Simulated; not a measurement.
# TiSi: an energy map of one atom, part 2 of 2

The task, for TiSi: map the energy of atom 1 (Ti) over a plane.

DFT PBEsol, scalar-relativistic, plane waves, PAW. The steps go on from the part before.

### 12 Point p = -0.150, q = 0.000

File input.yaml:

```yaml
crystal:
  lattice:
    - [3.798949, 0.0, 0.0]
    - [0.0, 1.806697, 2.139481]
    - [0.0, -1.806697, 2.139481]
  atoms:
    - { symbol: Ti, position: [0.0, 0.0033237818, 0.0863482182] }
    - { symbol: Si, position: [0.5, 0.556664, 0.556664] }
basis:
  ecutwfc: 420
kpoints:
  mp_grid: { grid: [12, 18, 18] }
hamiltonian:
  xc: pbesol
scf:
  occupations: { method: gaussian, width: 0.15 }
output:
  forces: true
  stress: true
  eigenvalues: true
  write_density: true
  write_potential: true
  elf: true
  volumetric_format: npy
```

The run is started by

```bash
$ dft run input.yaml --threads 1 --pin off --max-ram 2560MiB --backend cpu --events-out ev --progress --plain --runs-dir out
```

The log of the run:

```text
[... 32 lines left out ...]
SCF 1 converged in 6 iterations: F = -3096.550388 eV  dr2 = 4.24e-9
SCF converged after 6 iterations
Free energy (F): -3096.550388 eV
Harris-Foulkes:  -3096.550388 eV  (|F-HF|=3.61e-9)
Internal energy: -3096.538119 eV  (E = F + TS)
E sigma→0 (E₀):  -3096.544254 eV
Entropy (-TS):   -0.012269 eV (-6.135 meV/atom)
Fermi energy:    13.164108 eV
--- Per-component energies (eV) ---
  E_band       = -129.857939
  E_kinetic    = 316.462258
  E_local      = -962.325871  (includes V_loc(G=0)·N_el)
  E_nonlocal   = 35.286277
  E_hartree    = 412.749793
  E_xc         = -153.510088
  E_vxc        = -171.151069  (∫ρ·V_xc dr)
  E_paw        = -1521.770896  (= ΣΔE_a)
  E_vpaw       = -173.626915  (= ΣTr[D̂ρ^β])
  E_aug_tail   = 0.000124  (compensation charges beyond the density's cutoff)
  E_ewald      = -1223.600661
  E_core_change = 0.170945  (= ΣΔE_core)
  E_smearing   = -0.012269  (= −TS)
  E_closure    = 0.000000  (closes the sum)
  Σ components = -3096.550388   (vs F -3096.550388, Δ=0.00e0)
--- Forces (eV/Å), atoms counted from 1 ---
  atom   1  Ti     0.00000000     0.93882480     0.03209417
  atom   2  Si    -0.00000000    -0.93883073    -0.03209351
  max |Σ_I F_I| component: 5.93e-6 eV/Å
--- Stress (GPa, compression-positive) ---
       -1.774199      -0.000000      -0.000000
       -0.000000      -2.572806      -0.077430
       -0.000000      -0.077430      -5.451971
  P = ⅓ Tr σ = -3.2663 GPa (-32.663 kbar)
--- Band table (eV; the first three rows and the last of 1148) ---
  k-point 0: bands = ["-43.2421", "-19.7637", "-19.3604", "-19.2461", "1.5350", "10.7895", "11.5802", "12.1100", "14.8466", "15.5439", "16.0037", "18.2856"]
  k-point 1: bands = ["-43.2400", "-19.7616", "-19.3683", "-19.2541", "1.5971", "10.8384", "11.5327", "12.1103", "14.9069", "15.5561", "15.9304", "17.9439"]
  k-point 2: bands = ["-43.2341", "-19.7555", "-19.3985", "-19.2697", "1.7822", "10.9730", "11.4023", "12.0824", "15.0620", "15.6096", "15.7447", "17.0442"]
  k-point 1147: bands = ["-43.1094", "-19.7957", "-19.7170", "-19.6617", "8.3177", "9.4225", "9.6666", "10.3048", "15.2430", "15.6441", "15.7568", "17.2816"]
```

Wall time 25 s (1 thread of Intel Xeon 6975P-C (Granite Rapids), shared host); peak memory 0.79 GiB.

Density in a lattice plane of the grid's cell (edges 3.80 and 2.80 Å, at 0.003 of the third edge), which holds Ti.

Values in e/Å³, 8 rows by 12 columns:
```
 3.85  2.50  0.76  0.26  0.18  0.18  0.18  0.18  0.18  0.26  0.76  2.50
 0.64  0.47  0.28  0.21  0.21  0.22  0.22  0.22  0.21  0.21  0.28  0.47
 0.26  0.24  0.22  0.22  0.24  0.26  0.27  0.26  0.24  0.22  0.22  0.24
 0.31  0.28  0.24  0.23  0.25  0.28  0.28  0.28  0.25  0.23  0.24  0.28
 1.34  0.89  0.39  0.25  0.24  0.25  0.26  0.25  0.24  0.25  0.39  0.89
 6.21  4.24  1.30  0.34  0.22  0.21  0.22  0.21  0.22  0.34  1.30  4.24
10.02  7.95  2.92  0.51  0.20  0.18  0.18  0.18  0.20  0.51  2.92  7.95
 9.38  7.08  2.43  0.44  0.18  0.16  0.16  0.16  0.18  0.44  2.43  7.08
```
Columns run along the first of these edges and rows up along the second, over one cell in 12 and 8 even steps from the bottom left corner. Atoms in the plane (fractional): Ti at (0.00, 0.09).

ELF in the same plane.

Ten even steps from '0' (0.00) to '9' (0.67):
```
899863112344444321136899
998631123455555432113689
765321234566666543212356
333233456677777665433233
334445677778887777654443
444556778888888887765544
333345678888888887654333
443223467888888876432234
876422246788888764222467
999742224677777642224799
678874223566766532247887
026895212356665321259862
015896312345554321369851
247985212344444321258974
```
Columns run along the first of these edges and rows up along the second, over one cell in 24 and 14 even steps from the bottom left corner. Atoms in the plane (fractional): Ti at (0.00, 0.09).

Both are smooth fields of the valence electrons: close to the nuclei they are not physical.

The highest ELF values outside the cores: 0.82 beside Si, off the lines to its neighbours, 0.9 Å from Si.

### 13 p = -0.150, q = 0.300

input.yaml, as its differences from that of step 12:

```diff
@@ -6,3 +6,3 @@
   atoms:
-    - { symbol: Ti, position: [0.0, 0.0033237818, 0.0863482182] }
+    - { symbol: Ti, position: [0.0, 0.0734342432, 0.1564586795] }
     - { symbol: Si, position: [0.5, 0.556664, 0.556664] }
@@ -20,5 +20 @@
   eigenvalues: true
-  write_density: true
-  write_potential: true
-  elf: true
-  volumetric_format: npy
```

The run is started by

```bash
$ dft run input.yaml --threads 1 --pin off --max-ram 2560MiB --backend cpu --events-out ev --progress --plain --runs-dir out
```

The log of the run (excerpt; [...] marks lines left out):

```text
Warning: RAYON_NUM_THREADS=1 ignored (pool sized by the plan → 1); use --threads N
[...]
Pseudopotentials: kind: paw
Pseudopotential: Ti, paw, valence charge 12, recommended cutoff 420 eV (normal), Ti.paw
Pseudopotential: Si, paw, valence charge 4, recommended cutoff 420 eV (normal), Si.paw
Functional definition: PBEsol
[...]
Crystal: 2 atoms, lattice volume = 29.369 Å³
Basis set: ecut = 420 eV, 573 PW (Γ), exchange–correlation on 54×40×40 points (8 copies of the dense FFT grid, shifted against one another)
Bands: 12, of which v1, the nominal top of the filled ones, is band 8 counted from 1 (7 counted from 0)
Symmetry: 2 space group operations
Space group: Pm (ITA 6), of the structure as read, at distance tolerance 3.1e-5 Å
k-points: 1148 of 3888 (time reversal used)
[...]
SCF iter   1: F=—  HF=-3096.528791 eV  |F-HF|=—  |Δ(HF+E_count)|=         —  Δρ=6.73e-3  dr2=9.62e-3  ethr=1.77e-3  ⟨swp⟩=5.0  Hψ=73537  notcnv=0
[...]
SCF iter   6: F=-3096.525605 eV  HF=-3096.525605 eV  |F-HF|=1.41e-9  |Δ(HF+E_count)|=   9.55e-9  Δρ=2.79e-6  dr2=2.13e-9  ethr=1.25e-10  ⟨swp⟩=1.4  Hψ=42641  notcnv=0
[...]
SCF converged after 6 iterations
Free energy (F): -3096.525605 eV
[...]
E sigma→0 (E₀):  -3096.519717 eV
Entropy (-TS):   -0.011776 eV (-5.888 meV/atom)
Fermi energy:    13.136492 eV
[...]
--- Forces (eV/Å), atoms counted from 1 ---
  atom   1  Ti     0.00000000     0.90028326    -0.25478253
  atom   2  Si    -0.00000000    -0.90027664     0.25478281
[...]
--- Stress (GPa, compression-positive) ---
       -0.264621      -0.000000      -0.000000
       -0.000000      -3.065864       0.400161
       -0.000000       0.400161      -3.485826
  P = ⅓ Tr σ = -2.2721 GPa (-22.721 kbar)
--- Band table (eV; the first three rows and the last of 1148) ---
  k-point 0: bands = ["-43.2478", "-19.7715", "-19.3675", "-19.2532", "1.5349", "10.7747", "11.5792", "12.0608", "14.8731", "15.5093", "15.9705", "18.4025"]
[...]
```

It took 18 s on 1 thread of Intel Xeon 6975P-C (Granite Rapids), shared host; peak memory 0.81 GiB.

### 14 p = 0.000, q = -0.150

input.yaml, as its differences from that of step 13:

```diff
@@ -6,3 +6,3 @@
   atoms:
-    - { symbol: Ti, position: [0.0, 0.0734342432, 0.1564586795] }
+    - { symbol: Ti, position: [0.0, 0.0097807693, 0.0097807693] }
     - { symbol: Si, position: [0.5, 0.556664, 0.556664] }
@@ -20 +20,5 @@
   eigenvalues: true
+  write_density: true
+  write_potential: true
+  elf: true
+  volumetric_format: npy
```

The run is started by

```bash
$ dft run input.yaml --threads 1 --pin off --max-ram 2560MiB --backend cpu --events-out ev --progress --plain --runs-dir out
```

The log of the run (excerpt; [...] marks lines left out):

```text
[...]
SCF converged after 6 iterations
Free energy (F): -3096.604482 eV
[...]
E sigma→0 (E₀):  -3096.598415 eV
Entropy (-TS):   -0.012135 eV (-6.067 meV/atom)
Fermi energy:    13.152667 eV
[...]
--- Forces (eV/Å), atoms counted from 1 ---
  atom   1  Ti    -0.00000000     0.00000000     0.19727246
  atom   2  Si     0.00000000    -0.00000000    -0.19727535
[...]
--- Stress (GPa, compression-positive) ---
       -2.911841      -0.000000      -0.000000
       -0.000000      -4.213295       0.000000
       -0.000000       0.000000      -4.171099
  P = ⅓ Tr σ = -3.7654 GPa (-37.654 kbar)
--- Band table (eV; the first three rows and the last of 637) ---
  k-point 0: bands = ["-43.2540", "-19.7733", "-19.3708", "-19.2567", "1.5345", "10.7953", "11.5927", "12.0868", "14.8491", "15.5126", "15.9787", "18.4046"]
[...]
```

Wall time 14 s (1 thread of Intel Xeon 6975P-C (Granite Rapids), shared host); peak memory 0.57 GiB.

The maps below are laid out on this run's own conventional cell (a, b, c = 3.799, 3.613, 4.279 Å).

Density in a lattice plane of the grid's cell (edges 3.80 and 4.28 Å, at 0.000 of the third edge), which holds Ti and Si.

Values in e/Å³, 12 rows by 10 columns:
```
 7.11  4.28  0.72  0.22  0.19  0.19  0.19  0.22  0.72  4.28
 1.63  0.90  0.31  0.24  0.25  0.26  0.25  0.24  0.31  0.90
 0.28  0.26  0.27  0.32  0.35  0.34  0.35  0.32  0.27  0.26
 0.19  0.22  0.31  0.42  0.34  0.23  0.34  0.42  0.31  0.22
 0.17  0.21  0.33  0.45  0.22  0.06  0.22  0.45  0.33  0.21
 0.16  0.20  0.31  0.43  0.25  0.09  0.25  0.43  0.31  0.20
 0.16  0.18  0.26  0.36  0.35  0.29  0.35  0.36  0.26  0.18
 0.17  0.18  0.20  0.25  0.28  0.29  0.28  0.25  0.20  0.18
 0.35  0.27  0.19  0.18  0.19  0.20  0.19  0.18  0.19  0.27
 2.58  1.37  0.31  0.16  0.15  0.15  0.15  0.16  0.31  1.37
 8.41  5.37  0.89  0.20  0.16  0.15  0.16  0.20  0.89  5.37
10.20  7.58  1.39  0.23  0.17  0.17  0.17  0.23  1.39  7.58
```
Columns run along the first of these edges and rows up along the second, over one cell in 10 and 12 even steps from the bottom left corner. Atoms in the plane (fractional): Ti at (0.00, 0.01), Si at (0.50, 0.56).

ELF in the same plane.

Values, 12 rows by 10 columns:
```
0.46 0.59 0.26 0.12 0.32 0.39 0.32 0.12 0.26 0.59
0.40 0.27 0.11 0.29 0.47 0.50 0.47 0.29 0.11 0.27
0.13 0.16 0.38 0.63 0.59 0.51 0.59 0.63 0.38 0.16
0.28 0.42 0.71 0.77 0.46 0.27 0.46 0.77 0.71 0.42
0.37 0.54 0.79 0.77 0.33 0.46 0.33 0.77 0.79 0.54
0.35 0.52 0.77 0.76 0.34 0.33 0.34 0.76 0.77 0.52
0.35 0.46 0.68 0.74 0.51 0.32 0.51 0.74 0.68 0.46
0.21 0.27 0.45 0.57 0.54 0.47 0.54 0.57 0.45 0.27
0.14 0.11 0.14 0.28 0.34 0.34 0.34 0.28 0.14 0.11
0.52 0.38 0.10 0.11 0.23 0.26 0.23 0.11 0.10 0.38
0.31 0.59 0.34 0.08 0.24 0.30 0.24 0.08 0.34 0.59
0.00 0.47 0.49 0.09 0.27 0.36 0.27 0.09 0.49 0.47
```
Columns run along the first of these edges and rows up along the second, over one cell in 10 and 12 even steps from the bottom left corner. Atoms in the plane (fractional): Ti at (0.00, 0.01), Si at (0.50, 0.56).

Both are smooth fields of the valence electrons: close to the nuclei they are not physical.

Outside the cores ELF peaks at 0.82 beside Si, off the lines to its neighbours, 1.0 Å from Si.

### 15 Point p = 0.000, q = 0.150

input.yaml, as its differences from that of step 14:

```diff
@@ -6,3 +6,3 @@
   atoms:
-    - { symbol: Ti, position: [0.0, 0.0097807693, 0.0097807693] }
+    - { symbol: Ti, position: [0.0, 0.0798912307, 0.0798912307] }
     - { symbol: Si, position: [0.5, 0.556664, 0.556664] }
@@ -20,5 +20 @@
   eigenvalues: true
-  write_density: true
-  write_potential: true
-  elf: true
-  volumetric_format: npy
```

The run is started by

```bash
$ dft run input.yaml --threads 1 --pin off --max-ram 2560MiB --backend cpu --events-out ev --progress --plain --runs-dir out
```

The log of the run (excerpt; [...] marks lines left out):

```text
[...]
SCF converged after 6 iterations
Free energy (F): -3096.617843 eV
[...]
E sigma→0 (E₀):  -3096.611502 eV
Entropy (-TS):   -0.012682 eV (-6.341 meV/atom)
Fermi energy:    13.167165 eV
[...]
--- Forces (eV/Å), atoms counted from 1 ---
  atom   1  Ti     0.00000000    -0.00000000    -0.07700166
  atom   2  Si    -0.00000000     0.00000000     0.07700005
[...]
--- Stress (GPa, compression-positive) ---
       -3.743955      -0.000000      -0.000000
       -0.000000      -4.023639       0.000000
       -0.000000       0.000000      -5.130620
  P = ⅓ Tr σ = -4.2994 GPa (-42.994 kbar)
--- Band table (eV; the first three rows and the last of 637) ---
  k-point 0: bands = ["-43.2517", "-19.7699", "-19.3674", "-19.2538", "1.5344", "10.8037", "11.5954", "12.1133", "14.8280", "15.5325", "15.9964", "18.3400"]
[...]
```

Run time: 10 s. Hardware: 1 thread of Intel Xeon 6975P-C (Granite Rapids), shared host; peak memory 0.59 GiB.

### 16 Point p = -0.150, q = -0.150

input.yaml, as its differences from that of step 15:

```diff
@@ -6,3 +6,3 @@
   atoms:
-    - { symbol: Ti, position: [0.0, 0.0798912307, 0.0798912307] }
+    - { symbol: Ti, position: [0.0, -0.0317314488, 0.0512929875] }
     - { symbol: Si, position: [0.5, 0.556664, 0.556664] }
@@ -20 +20,5 @@
   eigenvalues: true
+  write_density: true
+  write_potential: true
+  elf: true
+  volumetric_format: npy
```

The run is started by

```bash
$ dft run input.yaml --threads 1 --pin off --max-ram 2560MiB --backend cpu --events-out ev --progress --plain --runs-dir out
```

The log of the run (excerpt; [...] marks lines left out):

```text
[...]
SCF converged after 6 iterations
Free energy (F): -3096.536072 eV
[...]
E sigma→0 (E₀):  -3096.530145 eV
Entropy (-TS):   -0.011854 eV (-5.927 meV/atom)
Fermi energy:    13.147210 eV
[...]
--- Forces (eV/Å), atoms counted from 1 ---
  atom   1  Ti     0.00000000     0.91508314     0.17742498
  atom   2  Si    -0.00000000    -0.91507891    -0.17742450
[...]
--- Stress (GPa, compression-positive) ---
       -0.849637      -0.000000      -0.000000
       -0.000000      -2.888035      -0.311687
       -0.000000      -0.311688      -4.212090
  P = ⅓ Tr σ = -2.6499 GPa (-26.499 kbar)
--- Band table (eV; the first three rows and the last of 1148) ---
  k-point 0: bands = ["-43.2455", "-19.7685", "-19.3648", "-19.2504", "1.5349", "10.7804", "11.5797", "12.0786", "14.8639", "15.5216", "15.9822", "18.3599"]
[...]
```

Run time: 26 s. Hardware: 1 thread of Intel Xeon 6975P-C (Granite Rapids), shared host; peak memory 0.78 GiB.

Density in a lattice plane of the grid's cell (edges 3.80 and 2.80 Å, at 0.557 of the third edge), which holds Si.

Ten even steps from '0' (0.07 e/Å³) to '9' (0.44 e/Å³):
```
444444455666666655444444
333445567788888776554433
333445688887778888654433
333456899865456899865433
233457899742124799875433
233457999620002699975433
223457999631013699975432
223456899853335899865432
333456789987678998765433
334445678888888887654443
544444566777777766544444
665544455566666555444556
665544444555555544444556
555444444555555544444455
```
Columns run along the first of these edges and rows up along the second, over one cell in 24 and 14 even steps from the bottom left corner. Atoms in the plane (fractional): Si at (0.50, 0.56).

ELF in the same plane.

Values, 8 rows by 12 columns:
```
0.23 0.28 0.43 0.61 0.68 0.66 0.63 0.66 0.68 0.61 0.43 0.28
0.30 0.40 0.62 0.77 0.72 0.48 0.36 0.48 0.72 0.77 0.62 0.40
0.36 0.49 0.72 0.82 0.65 0.32 0.36 0.32 0.65 0.82 0.72 0.49
0.29 0.42 0.68 0.81 0.64 0.32 0.39 0.32 0.64 0.81 0.68 0.42
0.16 0.26 0.52 0.74 0.71 0.48 0.37 0.48 0.71 0.74 0.52 0.26
0.15 0.19 0.33 0.58 0.69 0.69 0.66 0.69 0.69 0.58 0.33 0.19
0.23 0.22 0.27 0.42 0.55 0.60 0.62 0.60 0.55 0.42 0.27 0.22
0.24 0.24 0.30 0.43 0.53 0.57 0.58 0.57 0.53 0.43 0.30 0.24
```
Columns run along the first of these edges and rows up along the second, over one cell in 12 and 8 even steps from the bottom left corner. Atoms in the plane (fractional): Si at (0.50, 0.56).

Both are smooth fields of the valence electrons: close to the nuclei they are not physical.

The highest ELF values outside the cores: 0.83 beside Si, off the lines to its neighbours, 0.9 Å from Si.

### 17 At p = -0.150, q = 0.150

input.yaml, as its differences from that of step 16:

```diff
@@ -6,3 +6,3 @@
   atoms:
-    - { symbol: Ti, position: [0.0, -0.0317314488, 0.0512929875] }
+    - { symbol: Ti, position: [0.0, 0.0383790125, 0.1214034488] }
     - { symbol: Si, position: [0.5, 0.556664, 0.556664] }
@@ -20,5 +20 @@
   eigenvalues: true
-  write_density: true
-  write_potential: true
-  elf: true
-  volumetric_format: npy
```

The run is started by

```bash
$ dft run input.yaml --threads 1 --pin off --max-ram 2560MiB --backend cpu --events-out ev --progress --plain --runs-dir out
```

The log of the run (excerpt; [...] marks lines left out):

```text
Warning: RAYON_NUM_THREADS=1 ignored (pool sized by the plan → 1); use --threads N
[...]
Pseudopotentials: kind: paw
Pseudopotential: Ti, paw, valence charge 12, recommended cutoff 420 eV (normal), Ti.paw
Pseudopotential: Si, paw, valence charge 4, recommended cutoff 420 eV (normal), Si.paw
Functional definition: PBEsol
[...]
Crystal: 2 atoms, lattice volume = 29.369 Å³
Basis set: ecut = 420 eV, 573 PW (Γ), exchange–correlation on 54×40×40 points (8 copies of the dense FFT grid, shifted against one another)
Bands: 12, of which v1, the nominal top of the filled ones, is band 8 counted from 1 (7 counted from 0)
Symmetry: 2 space group operations
Space group: Pm (ITA 6), of the structure as read, at distance tolerance 3.1e-5 Å
k-points: 1148 of 3888 (time reversal used)
[...]
SCF iter   1: F=—  HF=-3096.551052 eV  |F-HF|=—  |Δ(HF+E_count)|=         —  Δρ=6.82e-3  dr2=1.01e-2  ethr=1.77e-3  ⟨swp⟩=5.0  Hψ=73377  notcnv=0
[...]
SCF iter   6: F=-3096.547980 eV  HF=-3096.547980 eV  |F-HF|=3.19e-9  |Δ(HF+E_count)|=   1.75e-8  Δρ=3.81e-6  dr2=3.83e-9  ethr=1.43e-10  ⟨swp⟩=1.7  Hψ=42718  notcnv=0
[...]
SCF converged after 6 iterations
Free energy (F): -3096.547980 eV
[...]
E sigma→0 (E₀):  -3096.541896 eV
Entropy (-TS):   -0.012168 eV (-6.084 meV/atom)
Fermi energy:    13.161063 eV
[...]
--- Forces (eV/Å), atoms counted from 1 ---
  atom   1  Ti     0.00000000     0.93429112    -0.06784908
  atom   2  Si    -0.00000000    -0.93429571     0.06784774
[...]
--- Stress (GPa, compression-positive) ---
       -1.604577      -0.000000      -0.000000
       -0.000000      -2.635312       0.151210
       -0.000000       0.151211      -5.210812
  P = ⅓ Tr σ = -3.1502 GPa (-31.502 kbar)
--- Band table (eV; the first three rows and the last of 1148) ---
  k-point 0: bands = ["-43.2426", "-19.7646", "-19.3611", "-19.2468", "1.5350", "10.7878", "11.5801", "12.1038", "14.8502", "15.5395", "15.9994", "18.3001"]
[...]
```

It took 18 s on 1 thread of Intel Xeon 6975P-C (Granite Rapids), shared host; peak memory 0.8 GiB.

### 18 The scan collected

Energy above the undisturbed cell in eV/cell; points alike by symmetry are filled in, and a dash was not computed:

| p \ q | -0.300 | -0.150 | 0.000 | 0.150 | 0.300 |
| --- | --- | --- | --- | --- | --- |
| -0.300 | 0.326 | 0.292 | 0.283 | 0.284 | 0.299 |
| -0.150 | 0.131 | 0.085 | 0.070 | 0.073 | 0.095 |
| 0.000 | 0.067 | 0.016 | 0.000 | 0.003 | 0.028 |
| 0.150 | 0.131 | 0.085 | 0.070 | 0.073 | 0.095 |
| 0.300 | 0.326 | 0.292 | 0.283 | 0.284 | 0.299 |

Pressure in GPa:

```csv
p \ q,-0.300,-0.150,0.000,0.150,0.300
-0.300,1.9,0.7,0.2,0.3,1.0
-0.150,-1.2,-2.6,-3.3,-3.2,-2.3
0.000,-2.2,-3.8,-4.4,-4.3,-3.4
0.150,-1.2,-2.6,-3.3,-3.2,-2.3
0.300,1.9,0.7,0.2,0.3,1.0
```

### 19 Outcome

The summary covers parts 1 to 2.

| quantity | value |
| --- | --- |
| highest point | 0.326 eV/cell at (p, q) = (-0.300, -0.300) |
| lowest point away from the origin | 0.003 eV/cell at (0.000, 0.150) |

In words: No computed point lies below the origin. Read as harmonic, the points at ±0.150 Å give force constants of 6.24 eV/Å² along p and 0.84 eV/Å² along q: the atom moves more easily along q.
